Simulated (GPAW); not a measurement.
# MgSi (P4/mmm) in GPAW: single point with PBE

Aim: the single point of MgSi with PBE.

Program: GPAW 26.7.0. These are calculated values, not measurements. Logs are shortened: lines on timing, memory, paths and dates and some standing lists are left out, and cuts for length are marked. The log counts tension as positive stress, the text compression.

**1. The undisturbed crystal**

It takes space group P4/mmm (No. 123, tetragonal). The conventional cell has a = 2.908 Å, b = 2.908 Å, c = 4.103 Å, α = 90.00°, β = 90.00°, γ = 90.00°. Si (site symmetry 4/mmm) has 8 Mg at 2.90 Å and 4 Si at 2.91 Å as nearest neighbours. Around Mg (site symmetry 4/mmm) lie 8 Si at 2.90 Å and 4 Mg at 2.91 Å.

The cell comes from a database or a generator and needn't be the stable form of this composition.

**2. Single point, PBE (strain = -0.04)**

Input file run.py:

```python
from ase import Atoms
from ase.dft.bandgap import bandgap
from ase.io import write
from ase.units import GPa
from gpaw import GPAW, PW

atoms = Atoms(['Si', 'Mg'],
              cell=[[2.79205824, 0.0, 0.0],
                    [0.0, 2.79205824, 0.0],
                    [0.0, 0.0, 4.103427]],
              scaled_positions=[[0.5, 0.5, 0.5],
                                [0.0, 0.0, 0.0]],
              pbc=True)

calc = GPAW(mode=PW(800),
            xc='PBE',
            kpts={'size': (9, 9, 7), 'gamma': True},
            occupations={'name': 'fermi-dirac', 'width': 0.05},
            nbands=15,
            convergence={'density': 1e-05, 'energy': 1e-05},
            maxiter=150,
            txt='gpaw.txt')
atoms.calc = calc
energy = atoms.get_potential_energy()
forces = atoms.get_forces()
stress = atoms.get_stress()
calc.write('gs.gpw')
write('result.traj', atoms)
print(f'Energy: {energy:.6f} eV')
print('Forces (eV/A):')
print(forces.round(4))
print('Stress (GPa):', (stress / GPa).round(3))
print('Fermi level:', round(calc.get_fermi_level(), 4), 'eV')
print(f'Gap: {bandgap(calc)[0]:.4f} eV, direct: {bandgap(calc, direct=True)[0]:.4f} eV')
```

Potentials or basis: GPAW PAW data sets (gpaw-data 1.2.1), pw.

Run with:

```
$ OMP_NUM_THREADS=1 python run.py
```

gpaw.txt:

```text
__  _  _
 | _ |_)|_||  |
 |__||  | ||/\| - 26.7.0

Input parameters:
  mode=PW(ecut=800.0),
  convergence={'density': 1e-05, 'energy': 1e-05},
  kpts=MonkhorstPack(size=(9, 9, 7), gamma=True),
  maxiter=150,
  nbands=15,
  occupations=Occupations(name='fermi-dirac', width=0.05),
  xc=XC(name='PBE')

Diagonalizing LCAO Hamiltonian
Converting LCAO to pw mode
   .------.
  /|      |
 * |      |
 | | Si   |
 | |      |
 | .------.
 |/      /
 Mg-----*

Atoms  # Å, Bohr magnetons
|   | symbol |        x |        y |        z |    initial magnetic moments |
|---|--------|----------|----------|----------|-----------------------------|
| 0 |     Si | 1.396029 | 1.396029 | 2.051713 | ( 0.0000,  0.0000,  0.0000) |
| 1 |     Mg | 0.000000 | 0.000000 | 0.000000 | ( 0.0000,  0.0000,  0.0000) |

Unit cell  # Å
| periodic |        x |        y |        z |  lengths |    angles |
|----------|----------|----------|----------|----------|-----------|
|      yes | 2.792058 | 0.000000 | 0.000000 | 2.792058 | 90.000000 |
|      yes | 0.000000 | 2.792058 | 0.000000 | 2.792058 | 90.000000 |
|      yes | 0.000000 | 0.000000 | 4.103427 | 4.103427 | 90.000000 |

Number of symmetries: 16
Symmetry operations  # r_c * U_cc + t_c -> r_c
|    | kind |            matrix            |
|----|------|------------------------------|
|  0 |  E   |  1, 0, 0,  0, 1, 0,  0, 0, 1 |
|  1 |  σ   |  1, 0, 0,  0, 1, 0,  0, 0,-1 |
|  2 |  σ   |  1, 0, 0,  0,-1, 0,  0, 0, 1 |
|  3 |  C2  |  1, 0, 0,  0,-1, 0,  0, 0,-1 |
|  4 |  σ   |  0, 1, 0,  1, 0, 0,  0, 0, 1 |
|  5 |  C2  |  0, 1, 0,  1, 0, 0,  0, 0,-1 |
|  6 |  C4  |  0, 1, 0, -1, 0, 0,  0, 0, 1 |
|  7 |  S4  |  0, 1, 0, -1, 0, 0,  0, 0,-1 |
|  8 |  C4  |  0,-1, 0,  1, 0, 0,  0, 0, 1 |
|  9 |  S4  |  0,-1, 0,  1, 0, 0,  0, 0,-1 |
| 10 |  σ   |  0,-1, 0, -1, 0, 0,  0, 0, 1 |
| 11 |  C2  |  0,-1, 0, -1, 0, 0,  0, 0,-1 |
| 12 |  σ   | -1, 0, 0,  0, 1, 0,  0, 0, 1 |
| 13 |  C2  | -1, 0, 0,  0, 1, 0,  0, 0,-1 |
| 14 |  C2  | -1, 0, 0,  0,-1, 0,  0, 0, 1 |
| 15 |  i   | -1, 0, 0,  0,-1, 0,  0, 0,-1 |

BZ-sampling:
  Number of BZ points: 567
  Number of IBZ points: 60

  Monkhorst-Pack size: [9, 9, 7]
  Monkhorst-Pack shift: [0, 0, 0]

K-points  # in reciprocal-cell coordinates
|     |                                coordinates |     weight |
|-----|--------------------------------------------|------------|
|   0 | (  0.00000000,   0.00000000,   0.00000000) | 0.00176367 |
|   1 | (  0.00000000,   0.00000000,   0.14285714) | 0.00352734 |
|   2 | (  0.00000000,   0.00000000,   0.28571429) | 0.00352734 |
|   3 | (  0.00000000,   0.00000000,   0.42857143) | 0.00352734 |
|   4 | (  0.11111111,   0.00000000,   0.00000000) | 0.00705467 |
|   5 | (  0.11111111,   0.00000000,   0.14285714) | 0.01410935 |
|   6 | (  0.11111111,   0.00000000,   0.28571429) | 0.01410935 |
|   7 | (  0.11111111,   0.00000000,   0.42857143) | 0.01410935 |
|   8 | (  0.11111111,   0.11111111,   0.00000000) | 0.00705467 |
|   9 | (  0.11111111,   0.11111111,   0.14285714) | 0.01410935 |
| ... |                                            |            |
|  59 | (  0.44444444,   0.44444444,   0.42857143) | 0.01410935 |

Plane wave coefficients: 1663
Cutoff: 800.0 eV

Spin-components: 1 (collinear spins)
Bands:           15
Projectors:      10
Spin-degeneracy: 2
Datatype:        complex128

Parallelization:
  kpt:    1
  domain: 1
  band:   1

Density:
  Valence electrons: 14.0
  Components: 1
  Grid points: [20 20 27]
  Charge: 0.0  # |e|

Potential:
  Grid points: [20 20 27]

species:
  Si:
    name:    Silicon
    Z:       14.0
    valence: 4
    core:    10
    charge:  0.0  # [|e|]
    compensation charges:
      type: gauss
      rc: 0.33  # [Å]
      lmax: 2
    cutoffs:
      filter: 1.86  # [Å]
      core: 2.06  # [Å]
    projectors
    | kind |    occ | energy [eV] | rcut [Å] |
    |------|--------|-------------|----------|
    |   3s |  2.000 |     -10.812 |    1.058 |
    |   3p |  2.000 |      -4.081 |    1.058 |
    |    s |        |      16.399 |    1.058 |
    |    p |        |      23.130 |    1.058 |
    |    d |        |       0.000 |    1.058 |

    Using partial waves for Si as LCAO basis

  Mg:
    name:    Magnesium
    Z:       12.0
    valence: 10
    core:    2
    charge:  0.0  # [|e|]
    compensation charges:
      type: gauss
      rc: 0.33  # [Å]
      lmax: 2
    cutoffs:
      filter: 1.86  # [Å]
      core: 0.54  # [Å]
    projectors
    | kind |    occ | energy [eV] | rcut [Å] |
    |------|--------|-------------|----------|
    |   2s |  2.000 |     -79.840 |    1.090 |
    |   3s |  2.000 |      -4.705 |    1.090 |
    |   2p |  6.000 |     -46.613 |    1.085 |
    |   3p |  0.000 |      -1.330 |    1.085 |
    |    d |        |       0.000 |    1.037 |

    Using partial waves for Mg as LCAO basis

Reference energy: -13335.989139  # eV

eigensolver:
  PPCG
  Converge bands: occupied
  niter=2

density mixing:
  MSR1-Mixer
  Pratt-step length: 0.05
  Maximum mixing coefficient: 0.75
  Old densities: 10
  SVD Regularization: 0.005
  Good broyden scale: 1.0
  Trust region scale: 1.0
  Backstep threshold: 4.0
  History deletion threshold: 6.0
  Fourier metric: weight=20.0, sigma=0.015

occupation numbers:
  Fermi-Dirac:
    width: 0.0500  # eV

poisson solver:
  ecut: 6400.0  # eV

xc functional:
  name: PBE with 2 nearest neighbor stencil

convergence criteria:
- Maximum integral of absolute [dens]ity change: 1e-05 electrons / valence electron
- Maximum [total energy] change in last 3 cyles: 1e-05 eV / valence electron
- Maximum integral of absolute [eigenst]ate change: 4e-08 eV^2 / valence electron
maximum number of iterations: 150

SCF iterations
|iter     | |      energy | eigst |  dens |
|---------|-|-------------|-------|-------|
|iter:   1| |   -6.782513 | +0.29 |       |
|iter:   2| |   -6.766443 | -2.34 | -1.31 |
|iter:   3| |   -6.709218 | -2.03 | -1.34 |
|iter:   4| |   -6.709037 | -3.04 | -1.92 |
|iter:   5| |   -6.708941 | -4.61 | -2.62 |
|iter:   6| |   -6.708937c| -6.15 | -3.45 |
|iter:   7| |   -6.708937c| -6.93 | -4.02 |
|iter:   8| |   -6.708937c| -8.11c| -4.51 |
|iter:   9| |   -6.708937c| -8.84c| -5.60c|

Converged in 9 steps
Energy contributions relative to reference atoms: (reference = -13335.989139)

Energy contributions:
  Kinetic:           7.080977
  Coulomb:          -3.281351
  Zero:             -0.041717
  External:          0.000000
  Xc:              -10.463084
  Entropy:          -0.007523
  Spinorbit:         0.000000
  ----------------------------
  Free energy:      -6.712698
  Extrapolated:     -6.708937

dipole moment: (-4.019018, -4.019018, -5.906662)  # |e|*Ang

Fermi level: 7.197
Eigenvalues  # (at kpt = [0.000, 0.000, 0.000])
| band index |      eig [eV] | occ [0-2] |
|------------|---------------|-----------|
|          0 |       -68.966 |     2.000 |
|          1 |       -35.728 |     2.000 |
|          2 |       -35.721 |     2.000 |
|          3 |       -35.721 |     2.000 |
|          4 |        -4.591 |     2.000 |
|          5 |         3.844 |     2.000 |
|          6 |         5.760 |     2.000 |
|          7 |        12.400 |     0.000 |
|          8 |        12.400 |     0.000 |
|          9 |        12.965 |     0.000 |
|         10 |        16.805 |     0.000 |
|         11 |        20.322 |     0.000 |
|         12 |        20.322 |     0.000 |
|         13 |        20.402 |     0.000 |
|         14 |        22.047 |     0.000 |

No gap
No difference between direct/indirect transitions

Forces  # eV/Ang
|       x |       y |       z |
|---------|---------|---------|
| 0.00000 | 0.00000 | 0.00000 |  # Si   0
| 0.00000 | 0.00000 | 0.00000 |  # Mg   1

Stress tensor  # eV/Ang^3
|         x |         y |        z |
|-----------|-----------|----------|
| -0.054889 |  0.000000 | 0.000000 |
|  0.000000 | -0.054889 | 0.000000 |
|  0.000000 |  0.000000 | 0.003747 |

# Writing to gs.gpw (mode='')
```

Run time: 21 s. Hardware: 1 thread of Arm Neoverse V1, shared host; peak memory 0.17 GiB.

What came out:

```yaml
Free_energy: -6.7127 eV
Pressure: 5.7 GPa
Band_gap_on_the_k_mesh: none (metal or under the smearing width)
```

Caveat: the density grid can change from cell to cell, which puts small steps into energies and stress.
